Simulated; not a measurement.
**CH3AlFNO: one molecule under many settings**

How do the results and run time of CH3AlFNO respond when the settings are drawn wide?

Program: an electronic-structure code, Gaussian basis. Level of theory: the settings change from run to run. These are calculated values, not measurements.

### Step 1. The molecule

An earlier PBE0-D4 in a triple-zeta def2 set relaxation fixed the geometry.

8 atoms, charge 0, spin multiplicity 1.

Atoms are counted from 1 here; the program's logs count them from 0.

Bond lengths: N1–C2 1.327 Å, N1–H6 1.008 Å, N1–H7 1.005 Å, C2–O3 1.227 Å, C2–H8 1.100 Å, O3–Al4 2.172 Å, Al4–F5 1.680 Å. Angles: C2–N1–H6 119.6°, C2–N1–H7 121.1°, H6–N1–H7 119.3°, N1–C2–O3 123.4°, N1–C2–H8 115.2°, O3–C2–H8 121.4°, C2–O3–Al4 118.9°, O3–Al4–F5 89.9°.

### Step 2. MP2/aug-cc-pVTZ

Set apart from the defaults: multiplicity 3, atoms shaken by 0.03 Å, density fitting with def2-universal-jkfit, correlated electrons set to all, high accuracy.

The input, in.yaml:

```yaml
crystal:
  periodic: [false, false, false]
  atoms:
    - {symbol: N, position_ang: [0.833072, -0.578076, 1.280053]}
    - {symbol: C, position_ang: [-0.074044, -0.166694, 0.407359]}
    - {symbol: O, position_ang: [0.108455, 0.290221, -0.688673]}
    - {symbol: Al, position_ang: [-1.549014, 0.757845, -1.964472]}
    - {symbol: F, position_ang: [-0.502090, 1.315232, -3.202808]}
    - {symbol: H, position_ang: [1.756929, -0.457497, 1.050461]}
    - {symbol: H, position_ang: [0.626147, -0.869304, 2.211953]}
    - {symbol: H, position_ang: [-1.083384, -0.329595, 0.746208]}
basis:
  gaussian: {orbitals: aug-cc-pVTZ, fitting: {mean_field: def2-universal-jkfit}}
magnetization: {spin_polarized: true, initial_magnetization: 2}
hamiltonian: {xc: {name: HF}}
correlation: {method: mp2, electrons: all}
accuracy: high
```

The run is started by

```
$ dft run in.yaml --threads 2 --pin off --events-out ev --progress --plain --max-ram 4352MiB
```

Output:

```text
Functional definition: HF
  name "HF"
  cite "Fock, Z. Phys. 61, 126 (1930) doi:10.1007/BF01340294"
  parent pbe
  exchange = exact_x
  correlation = 0
488 factors; integrals over basis functions are off by at most 9.0e-1 eV
mean field evaluation 1: about -13880.1441 eV, gradient 3.9e1 eV
mean field evaluation 2: about -13884.0690 eV, gradient 2.9e1 eV
mean field evaluation 4: about -13887.1065 eV, gradient 2.1e0 eV
mean field evaluation 8: about -13887.1762 eV, gradient 7.1e-1 eV
mean field evaluation 16: about -13889.3285 eV, gradient 3.1e-8 eV
mean field evaluation 32: about -13889.3260 eV, gradient 5.0e-1 eV
mean field evaluation 64: about -13888.5092 eV, gradient 9.3e0 eV
mean field -13889.32847103 eV, -510.4234067855 hartree, gradient 3.1e-8 eV, S^2 2.001024; 6 other end points of the search recorded, 0 dependent functions left out
reference -13889.32847103 eV, -510.4234067855 hartree; 24, 22 occupied and 279, 281 virtual orbitals, 488 factors
second order -28.37266846 eV of doubles, -0.00000000 eV of singles
Total energy: -13917.70113949 eV, -511.4660831196 hartree
```

Run time: 31 s. Hardware: 2 threads of Arm Neoverse V2, shared host; peak memory 0.44 GiB.

⟨S²⟩ 2.001.

### Step 3. CCSD/def2-TZVP

Set apart from the defaults: correlated electrons set to outside_noble_gas.

The input, in.yaml:

```yaml
crystal:
  periodic: [false, false, false]
  atoms:
    - {symbol: N, position_ang: [0.830561, -0.543439, 1.295433]}
    - {symbol: C, position_ang: [-0.114815, -0.189140, 0.433557]}
    - {symbol: O, position_ang: [0.122887, 0.272384, -0.678106]}
    - {symbol: Al, position_ang: [-1.539528, 0.802810, -1.972090]}
    - {symbol: F, position_ang: [-0.455497, 1.292058, -3.159028]}
    - {symbol: H, position_ang: [1.800040, -0.435779, 1.042800]}
    - {symbol: H, position_ang: [0.595494, -0.918204, 2.197344]}
    - {symbol: H, position_ang: [-1.146943, -0.337791, 0.784391]}
basis:
  gaussian: {orbitals: def2-TZVP}
hamiltonian: {xc: {name: HF}}
correlation: {method: ccsd, electrons: outside_noble_gas}
```

Same command.

Output, shortened:

```text
Functional definition: HF
  name "HF"
  cite "Fock, Z. Phys. 61, 126 (1930) doi:10.1007/BF01340294"
  parent pbe
[...]
1193 factors; integrals over basis functions are off by at most 1.2e-3 eV
[...]
mean field -13891.19407577 eV, -510.4919664951 hartree, gradient 2.2e-6 eV, S^2 0.000000; 0 other end points of the search recorded, 0 dependent functions left out; unrestricted orbitals would lower it
9 core orbitals not correlated: weight in the atoms' cores, before any rotation towards them, 1.000 or more for the frozen orbitals, at most 0.000 for the correlated occupied ones
reference -13891.19407577 eV, -510.4919664951 hartree; 14, 14 occupied and 156, 156 virtual orbitals, 1193 factors
second order -24.62204125 eV of doubles, -0.00000000 eV of singles
cycle   1  -24.39382908 eV  change    2.3e-1 eV  update   1.3e-1
[...]
cycle  11  -25.17470012 eV  change    3.0e-5 eV  update   9.2e-6
Total energy: -13916.36877589 eV, -511.4171196604 hartree
```

Wall time 27 s (2 threads of Arm Neoverse V2, shared host); peak memory 1.8 GiB.

T1 0.016.

### Step 4. wPBEh/def2-TZVP

Set apart from the defaults: multiplicity 3, finite nuclei.

Changes to in.yaml since step 3:

```diff
@@ -12,4 +12,5 @@
 basis:
-  gaussian: {orbitals: def2-TZVP}
-hamiltonian: {xc: {name: HF}}
-correlation: {method: ccsd, electrons: outside_noble_gas}
+  gaussian: {orbitals: def2-TZVP, nuclear_model: gaussian}
+magnetization: {spin_polarized: true, initial_magnetization: 2}
+hamiltonian: {xc: {name: wPBEh}}
+output: {forces: true}
```

Launched as before.

Output, shortened:

```text
Functional definition: wPBEh
  name "wPBEh"
  cite "Heyd, Scuseria & Ernzerhof, J. Chem. Phys. 118, 8207 (2003) doi:10.1063/1.1564060"
  cite "Krukau, Vydrov, Izmaylov & Scuseria, J. Chem. Phys. 125, 224106 (2006) doi:10.1063/1.2404663"
  cite "Heyd & Scuseria, J. Chem. Phys. 120, 7274 (2004) doi:10.1063/1.1668634"
  cite "Ernzerhof & Perdew, J. Chem. Phys. 109, 3313 (1998) doi:10.1063/1.476928"
  cite "Perdew, Burke & Ernzerhof, Phys. Rev. Lett. 77, 3865 (1996) doi:10.1103/PhysRevLett.77.3865"
  parent pbe
[...]
1053 factors; their error is unknown
85 factors; integrals over basis functions are off by at most 7.4e-7 eV
[...]
mean field -13929.91516232 eV, -511.9149401798 hartree, gradient 6.2e-5 eV, S^2 2.000879; 3 other end points of the search recorded, 0 dependent functions left out
[...]
reference -13929.91520677 eV, -511.9149418132 hartree; 24, 22 occupied and 155, 157 virtual orbitals, 1053 factors
Total energy: -13929.91520677 eV, -511.9149418132 hartree
Atom 0 at     0.830561    -0.543439     1.295433 Å, force     0.085792    -0.019752     0.049404 eV/Å
Atom 1 at    -0.114815    -0.189140     0.433557 Å, force    -0.137292    -0.109606     0.263367 eV/Å
Atom 2 at     0.122887     0.272384    -0.678106 Å, force    -1.047879     0.222430    -0.543915 eV/Å
Atom 3 at    -1.539528     0.802810    -1.972090 Å, force     1.353131    -0.123272     0.307179 eV/Å
Atom 4 at    -0.455497     1.292058    -3.159028 Å, force    -0.385504     0.047719    -0.118190 eV/Å
Atom 5 at     1.800040    -0.435779     1.042800 Å, force    -0.003571    -0.003374     0.008511 eV/Å
Atom 6 at     0.595494    -0.918204     2.197344 Å, force     0.012038     0.016805    -0.040558 eV/Å
Atom 7 at    -1.146943    -0.337791     0.784391 Å, force     0.123285    -0.030951     0.074202 eV/Å
Dipole moment:     0.368295    -0.648256     1.570119 e Å
```

Wall time 8.5 s (2 threads of Arm Neoverse V2, shared host); peak memory 0.43 GiB.

Largest force 1.393 eV/Å, dipole 8.35 D, ⟨S²⟩ 2.001.

### Step 5. wB97M-V/x2c-TZVPPall

Set apart from the defaults: unrestricted orbitals, relativity set to scalar, the search for lower states set to full.

Changes to in.yaml since step 4:

```diff
@@ -12,5 +12,5 @@
 basis:
-  gaussian: {orbitals: def2-TZVP, nuclear_model: gaussian}
-magnetization: {spin_polarized: true, initial_magnetization: 2}
-hamiltonian: {xc: {name: wPBEh}}
-output: {forces: true}
+  gaussian: {orbitals: x2c-TZVPPall}
+magnetization: {spin_polarized: true, initial_magnetization: 0}
+hamiltonian: {xc: {name: wB97M-V}, pseudopotentials: {relativity: scalar}}
+scf: {lower_state_search: full}
```

Launched as before.

Output, shortened:

```text
Functional definition: wB97M-V
  name "wB97M-V"
  cite "Mardirossian & Head-Gordon, J. Chem. Phys. 144, 214110 (2016) doi:10.1063/1.4952647"
  cite "Becke, J. Chem. Phys. 107, 8554 (1997) doi:10.1063/1.475007"
  cite "Vydrov & Van Voorhis, J. Chem. Phys. 133, 244103 (2010) doi:10.1063/1.3521275"
  # Of w^i u^j: cxij and so on, Table III.
[...]
  gx(w, u) = 1 - cx + cx01*u + cx10*w
  gss(w, u) = css00 + css04*u^4 + css10*w + css20*w^2 + css43*w^4*u^3
  gos(w, u) = cos00 + cos10*w + (cos20 + cos21*u)*w^2 + (cos60 + cos61*u)*w^6
[...]
      + integral(e_c_pw_mod_opposite_spin*gos(b97_w_opposite, b97_u_opposite)) + vv10(b, c)
1086 factors; their error is unknown
249 factors; integrals over basis functions are off by at most 1.6e-5 eV
[...]
mean field -13956.54900369 eV, -512.8937157968 hartree, gradient 4.7e-5 eV, S^2 0.000000; 0 other end points of the search recorded, 0 dependent functions left out
reference -13956.54905060 eV, -512.8937175207 hartree; 23, 23 occupied and 185, 185 virtual orbitals, 1086 factors
Total energy: -13956.54905060 eV, -512.8937175207 hartree
Relativity: scalar
```

It took 18 s on 2 threads of Arm Neoverse V2, shared host; peak memory 0.74 GiB.

⟨S²⟩ 0.000.

### Step 6. SVWN5/cc-pVTZ

Options: finite nuclei, high accuracy.

Changes to in.yaml since step 5:

```diff
@@ -12,5 +12,5 @@
 basis:
-  gaussian: {orbitals: x2c-TZVPPall}
-magnetization: {spin_polarized: true, initial_magnetization: 0}
-hamiltonian: {xc: {name: wB97M-V}, pseudopotentials: {relativity: scalar}}
-scf: {lower_state_search: full}
+  gaussian: {orbitals: cc-pVTZ, nuclear_model: gaussian}
+hamiltonian: {xc: {name: SVWN5}}
+accuracy: high
+output: {forces: true}
```

Launched as before.

Output, shortened:

```text
Functional definition: SVWN5
  name "SVWN5"
  cite "Dirac, Proc. Camb. Phil. Soc. 26, 376 (1930) doi:10.1017/S0305004100016108"
  cite "Slater, Phys. Rev. 81, 385 (1951) doi:10.1103/PhysRev.81.385"
  cite "Vosko, Wilk & Nusair, Can. J. Phys. 58, 1200 (1980) doi:10.1139/p80-159"
[...]
3433 factors; integrals over basis functions are off by at most 4.2e-9 eV
[...]
mean field -13860.07237109 eV, -509.3482649433 hartree, gradient 1.4e-8 eV, S^2 0.000000; 0 other end points of the search recorded, 0 dependent functions left out
[...]
reference -13860.07237505 eV, -509.3482650886 hartree; 23, 23 occupied and 173, 173 virtual orbitals, 3433 factors
Total energy: -13860.07237505 eV, -509.3482650886 hartree
Atom 0 at     0.830561    -0.543439     1.295433 Å, force    -0.404733     0.150172    -0.365199 eV/Å
Atom 1 at    -0.114815    -0.189140     0.433557 Å, force     0.306454    -0.078380     0.191191 eV/Å
Atom 2 at     0.122887     0.272384    -0.678106 Å, force     0.023638     0.166836    -0.402720 eV/Å
Atom 3 at    -1.539528     0.802810    -1.972090 Å, force    -0.030881    -0.107323     0.260343 eV/Å
Atom 4 at    -0.455497     1.292058    -3.159028 Å, force     0.134940     0.048927    -0.118247 eV/Å
Atom 5 at     1.800040    -0.435779     1.042800 Å, force     0.504946     0.069715    -0.164636 eV/Å
Atom 6 at     0.595494    -0.918204     2.197344 Å, force    -0.141372    -0.200203     0.482193 eV/Å
Atom 7 at    -1.146943    -0.337791     0.784391 Å, force    -0.392992    -0.049745     0.117076 eV/Å
Dipole moment:     0.561477    -0.607322     1.472256 e Å
```

Wall time 13 s (2 threads of Arm Neoverse V2, shared host); peak memory 0.74 GiB.

Largest force 0.565 eV/Å, dipole 8.11 D.

### Step 7. PBE0-DH/def2-TZVP

This run has coordinates scaled by 1.05, density fitting with cc-pVTZ-jkfit, a point charge of -1.00 e beside it.

The input, in.yaml:

```yaml
crystal:
  periodic: [false, false, false]
  atoms:
    - {symbol: N, position_ang: [0.872089, -0.570611, 1.360204]}
    - {symbol: C, position_ang: [-0.120556, -0.198597, 0.455235]}
    - {symbol: O, position_ang: [0.129032, 0.286003, -0.712011]}
    - {symbol: Al, position_ang: [-1.616504, 0.842950, -2.070694]}
    - {symbol: F, position_ang: [-0.478271, 1.356661, -3.316980]}
    - {symbol: H, position_ang: [1.890042, -0.457568, 1.094940]}
    - {symbol: H, position_ang: [0.625268, -0.964114, 2.307212]}
    - {symbol: H, position_ang: [-1.204290, -0.354680, 0.823610]}
basis:
  gaussian: {orbitals: def2-TZVP, fitting: {mean_field: cc-pVTZ-jkfit}, point_charges: [{charge: -1.00, position_ang: [4.644, 0.075, 0.652]}]}
hamiltonian: {xc: {name: PBE0-DH}}
```

The command is unchanged.

Output, shortened:

```text
Functional definition: PBE0-DH
  name "PBE0-DH"
  cite "Brémond & Adamo, J. Chem. Phys. 135, 024106 (2011) doi:10.1063/1.3604569"
  cite "Perdew, Burke & Ernzerhof, Phys. Rev. Lett. 77, 3865 (1996) doi:10.1103/PhysRevLett.77.3865"
[...]
527 factors; integrals over basis functions are off by at most 8.4e-1 eV
[...]
mean field -13926.70413321 eV, -511.7969370365 hartree, gradient 2.7e-6 eV, S^2 0.000000; 0 other end points of the search recorded, 0 dependent functions left out
9 core orbitals not correlated: weight in the atoms' cores, before any rotation towards them, 1.000 or more for the frozen orbitals, at most 0.000 for the correlated occupied ones
reference -13926.70415209 eV, -511.7969377304 hartree; 14, 14 occupied and 156, 156 virtual orbitals, 527 factors
second order -30.82882013 eV of doubles, -0.00000000 eV of singles
Total energy: -13930.55775461 eV, -511.9385550108 hartree
```

Run time: 3.1 s. Hardware: 2 threads of Arm Neoverse V2, shared host.

### Step 8. PBE0/def2-TZVP

Set apart from the defaults: coordinates scaled by 1.12, a grid of angular degree 47, D4 dispersion.

The input, in.yaml:

```yaml
crystal:
  periodic: [false, false, false]
  atoms:
    - {symbol: N, position_ang: [0.930229, -0.608651, 1.450885]}
    - {symbol: C, position_ang: [-0.128593, -0.211836, 0.485584]}
    - {symbol: O, position_ang: [0.137634, 0.305070, -0.759479]}
    - {symbol: Al, position_ang: [-1.724271, 0.899147, -2.208741]}
    - {symbol: F, position_ang: [-0.510156, 1.447105, -3.538112]}
    - {symbol: H, position_ang: [2.016044, -0.488072, 1.167936]}
    - {symbol: H, position_ang: [0.666953, -1.028389, 2.461026]}
    - {symbol: H, position_ang: [-1.284576, -0.378325, 0.878517]}
basis:
  gaussian: {orbitals: def2-TZVP, final_grid: {core_spheres: 20, valence_spheres: 16, degree: 47}}
hamiltonian: {xc: {name: PBE0}, dispersion: d4}
output: {forces: true}
```

Same command.

Output, shortened:

```text
Functional definition: PBE0
  name "PBE0"
  cite "Adamo & Barone, J. Chem. Phys. 110, 6158 (1999) doi:10.1063/1.478522"
  cite "Perdew, Burke & Ernzerhof, Phys. Rev. Lett. 77, 3865 (1996) doi:10.1103/PhysRevLett.77.3865"
  parent pbe
[...]
1053 factors; their error is unknown
[...]
mean field -13928.81038512 eV, -511.8743403663 hartree, gradient 2.4e-5 eV, S^2 0.000000; 0 other end points of the search recorded, 0 dependent functions left out
[...]
reference -13928.81041554 eV, -511.8743414844 hartree; 23, 23 occupied and 156, 156 virtual orbitals, 1053 factors
Total energy: -13928.92914331 eV, -511.8787046495 hartree
Atom 0 at     0.930229    -0.608651     1.450885 Å, force    -1.152689     0.541484    -1.316760 eV/Å
Atom 1 at    -0.128593    -0.211836     0.485584 Å, force     2.298700     1.040421    -2.493391 eV/Å
Atom 2 at     0.137634     0.305070    -0.759479 Å, force    -1.493343    -2.987190     7.194830 eV/Å
Atom 3 at    -1.724271     0.899147    -2.208741 Å, force     2.037706     0.708043    -1.717223 eV/Å
Atom 4 at    -0.510156     1.447105    -3.538112 Å, force    -1.788640    -0.831426     2.017480 eV/Å
Atom 5 at     2.016044    -0.488072     1.167936 Å, force    -3.823471    -0.372074     0.869282 eV/Å
Atom 6 at     0.666953    -1.028389     2.461026 Å, force     0.803589     1.482251    -3.568201 eV/Å
Atom 7 at    -1.284576    -0.378325     0.878517 Å, force     3.118148     0.418490    -0.986017 eV/Å
Dipole moment:     0.251735    -0.694828     1.683087 e Å
```

Run time: 4.6 s. Hardware: 2 threads of Arm Neoverse V2, shared host; peak memory 0.32 GiB.

Largest force 7.932 eV/Å, dipole 8.83 D.

### Step 9. wB97X-V/def2-SVP

The input, in.yaml:

```yaml
crystal:
  periodic: [false, false, false]
  atoms:
    - {symbol: N, position_ang: [0.830561, -0.543439, 1.295433]}
    - {symbol: C, position_ang: [-0.114815, -0.189140, 0.433557]}
    - {symbol: O, position_ang: [0.122887, 0.272384, -0.678106]}
    - {symbol: Al, position_ang: [-1.539528, 0.802810, -1.972090]}
    - {symbol: F, position_ang: [-0.455497, 1.292058, -3.159028]}
    - {symbol: H, position_ang: [1.800040, -0.435779, 1.042800]}
    - {symbol: H, position_ang: [0.595494, -0.918204, 2.197344]}
    - {symbol: H, position_ang: [-1.146943, -0.337791, 0.784391]}
basis:
  gaussian: {orbitals: def2-SVP}
hamiltonian: {xc: {name: wB97X-V}}
output: {forces: true}
```

Launched as before.

Output, shortened:

```text
Functional definition: wB97X-V
  name "wB97X-V"
  cite "Mardirossian & Head-Gordon, Phys. Chem. Chem. Phys. 16, 9904 (2014) doi:10.1039/C3CP54374A"
  cite "Becke, J. Chem. Phys. 107, 8554 (1997) doi:10.1063/1.475007"
  cite "Vydrov & Van Voorhis, J. Chem. Phys. 133, 244103 (2010) doi:10.1063/1.3521275"
[...]
      + integral(e_c_pw_opposite_spin*poly(b97_u_opposite, cos0, cos1)) + vv10(b, c)
858 factors; integrals over basis functions are off by at most 1.5e-3 eV
230 factors; integrals over basis functions are off by at most 1.1e-5 eV
[...]
mean field -13927.38900310 eV, -511.8221055404 hartree, gradient 6.6e-5 eV, S^2 0.000000; 0 other end points of the search recorded, 0 dependent functions left out
[...]
reference -13927.38900109 eV, -511.8221054666 hartree; 23, 23 occupied and 66, 66 virtual orbitals, 858 factors
Total energy: -13927.38900109 eV, -511.8221054666 hartree
Atom 0 at     0.830561    -0.543439     1.295433 Å, force     0.031481    -0.040644     0.098318 eV/Å
Atom 1 at    -0.114815    -0.189140     0.433557 Å, force     0.001804     0.025667    -0.061880 eV/Å
Atom 2 at     0.122887     0.272384    -0.678106 Å, force    -0.026272     0.164612    -0.398027 eV/Å
Atom 3 at    -1.539528     0.802810    -1.972090 Å, force    -0.141975    -0.085206     0.206784 eV/Å
Atom 4 at    -0.455497     1.292058    -3.159028 Å, force     0.188646     0.083627    -0.202287 eV/Å
Atom 5 at     1.800040    -0.435779     1.042800 Å, force     0.372473     0.045759    -0.107732 eV/Å
Atom 6 at     0.595494    -0.918204     2.197344 Å, force    -0.070028    -0.145676     0.351250 eV/Å
Atom 7 at    -1.146943    -0.337791     0.784391 Å, force    -0.356128    -0.048137     0.113575 eV/Å
Dipole moment:     0.629587    -0.614178     1.488637 e Å
```

It took 6 s on 2 threads of Arm Neoverse V2, shared host.

Largest force 0.432 eV/Å, dipole 8.31 D.

### Step 10. HF/aug-pcseg-2

This run has multiplicity 3, high accuracy.

Changes to in.yaml since step 9:

```diff
@@ -12,4 +12,6 @@
 basis:
-  gaussian: {orbitals: def2-SVP}
-hamiltonian: {xc: {name: wB97X-V}}
+  gaussian: {orbitals: aug-pcseg-2}
+magnetization: {spin_polarized: true, initial_magnetization: 2}
+hamiltonian: {xc: {name: HF}}
+accuracy: high
 output: {forces: true}
```

Launched as before.

Output, shortened:

```text
Functional definition: HF
  name "HF"
  cite "Fock, Z. Phys. 61, 126 (1930) doi:10.1007/BF01340294"
  parent pbe
[...]
4707 factors; integrals over basis functions are off by at most 3.4e-9 eV
[...]
mean field -13889.18737220 eV, -510.4182214990 hartree, gradient 1.7e-8 eV, S^2 2.001047; 2 other end points of the search recorded, 0 dependent functions left out
[...]
reference -13889.18737220 eV, -510.4182214990 hartree; 24, 22 occupied and 279, 281 virtual orbitals, 4707 factors
Total energy: -13889.18737220 eV, -510.4182214990 hartree
Atom 0 at     0.830561    -0.543439     1.295433 Å, force     0.082976    -0.015399     0.037629 eV/Å
Atom 1 at    -0.114815    -0.189140     0.433557 Å, force     0.254912     0.257925    -0.620281 eV/Å
Atom 2 at     0.122887     0.272384    -0.678106 Å, force    -1.390881    -0.410425     0.981458 eV/Å
Atom 3 at    -1.539528     0.802810    -1.972090 Å, force     1.836092     0.081715    -0.191507 eV/Å
Atom 4 at    -0.455497     1.292058    -3.159028 Å, force    -0.862939    -0.179557     0.433565 eV/Å
Atom 5 at     1.800040    -0.435779     1.042800 Å, force    -0.693601    -0.073874     0.173117 eV/Å
Atom 6 at     0.595494    -0.918204     2.197344 Å, force     0.165362     0.281946    -0.678536 eV/Å
Atom 7 at    -1.146943    -0.337791     0.784391 Å, force     0.608080     0.057669    -0.135444 eV/Å
Dipole moment:     0.393780    -0.677855     1.642251 e Å
```

Wall time 2.7 min (2 threads of Arm Neoverse V2, shared host); peak memory 2.8 GiB.

Largest force 1.848 eV/Å, dipole 8.74 D, ⟨S²⟩ 2.001.

### Step 11. The runs in one table

```csv
level,charge,multiplicity,geometry,functions,energy (eV),time
MP2/aug-cc-pVTZ,0,3,shaken,303,-13917.701,31 s
CCSD/def2-TZVP,0,1,relaxed,179,-13916.369,27 s
wPBEh/def2-TZVP,0,3,relaxed,179,-13929.915,8.5 s
wB97M-V/x2c-TZVPPall,0,1,relaxed,208,-13956.549,18 s
SVWN5/cc-pVTZ,0,1,relaxed,196,-13860.072,13 s
PBE0-DH/def2-TZVP,0,1,"scaled, point charge",179,-13930.558,3.1 s
PBE0/def2-TZVP,0,1,scaled,179,-13928.929,4.6 s
wB97X-V/def2-SVP,0,1,relaxed,89,-13927.389,6 s
HF/aug-pcseg-2,0,3,relaxed,303,-13889.187,2.7 min
```

### Step 12. What came out

| quantity | value |
| --- | --- |
| runs | 9 |
| quickest | PBE0-DH/def2-TZVP, 3.1 s |
| slowest | HF/aug-pcseg-2, 2.7 min |
| spread of total energies, same state and geometry | 96.5 eV |
| dipole, same state and geometry | 8.11 to 8.31 D |

What this shows: Run time spans a factor of 51, from PBE0-DH/def2-TZVP to HF/aug-pcseg-2. The jobs differ in tasks and options as well as level. The totals spread over 96 eV; they can't be compared across methods or bases. Some of these runs are scalar-relativistic and others not, which shifts the totals of all-electron atoms past neon by eV; core potentials, where a basis has them, take the core out of the total altogether. At the PBE0-D4/def2-TZVP geometry and in the same state, runs without warnings or point charges leave forces up to 0.57 eV/Å (SVWN5/cc-pVTZ), against 7.9 eV/Å where the atoms were moved.
